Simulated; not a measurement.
Crystal: Ca2CuS2O2.

```
CELL_PARAMETERS angstrom
3.86250 0.00000 0.00000
0.00000 3.86250 0.00000
0.00000 0.00000 7.74547
ATOMIC_POSITIONS crystal
Cu 0.00000 0.00000 0.50000
Ca 0.50000 0.50000 0.29189
Ca 0.50000 0.50000 0.70811
S 0.00000 0.00000 0.13831
S 0.00000 0.00000 0.86169
O 0.50000 0.00000 0.50000
O 0.00000 0.50000 0.50000
```

The cell comes from a database or a generator and needn't be the stable form of this composition.

Base run:

| Property | Result |
| --- | --- |
| Program | unnamed code |
| Functional | PBE |
| Potentials or basis | built-in PAW |
| Cutoff | 420 eV |
| Density cutoff | 1680 eV |
| k mesh | 7 × 7 × 4 |
| Occupations | fermi-dirac, width 0.05 eV |
| Spin | no spin polarisation |

Its results: band gap on the k mesh none (metal or under the smearing width); pressure 0.1 GPa; largest force 0.168 eV/Å.

Q: The run is repeated on the same cell with these changes: functional from PBE to RPBE; occupations from fermi-dirac, width 0.05 eV to gaussian, width 0.1 eV. What comes out?

A: Band gap on the k mesh none (metal or under the smearing width); pressure 3.2 GPa; largest force 0.019 eV/Å.

Caveats: an odd number of electrons without spin polarisation forces a metal; a magnetic or distorted state may lie lower; the run has no spin polarisation; semilocal functionals often make such compounds metallic where correlation or magnetic order opens a gap, which also shifts bond lengths; the potentials were made for another functional, which shifts forces and pressure (some runs); the PAW data sets come from PBE, with cores solved anew for the run's functional, which leaves a small shift of forces and pressure (some runs).

Not every run made on this cell is shown here.

Wall time of the runs with 7 atoms in the input: PBE single point, 2.5 s on 4 threads of Intel Xeon 6975P-C (Granite Rapids); RPBE single point, 5.7 s on 4 threads of Intel Xeon at 2.5 GHz (Skylake/Cascade Lake). Launch command of the longer: `dft run input.yaml --threads 4 --pin off --max-ram 11264MiB --backend cpu --events-out ev --progress --plain --runs-dir out`. This isn't a like-for-like benchmark. The hosts were shared with other jobs. The program was a development build.
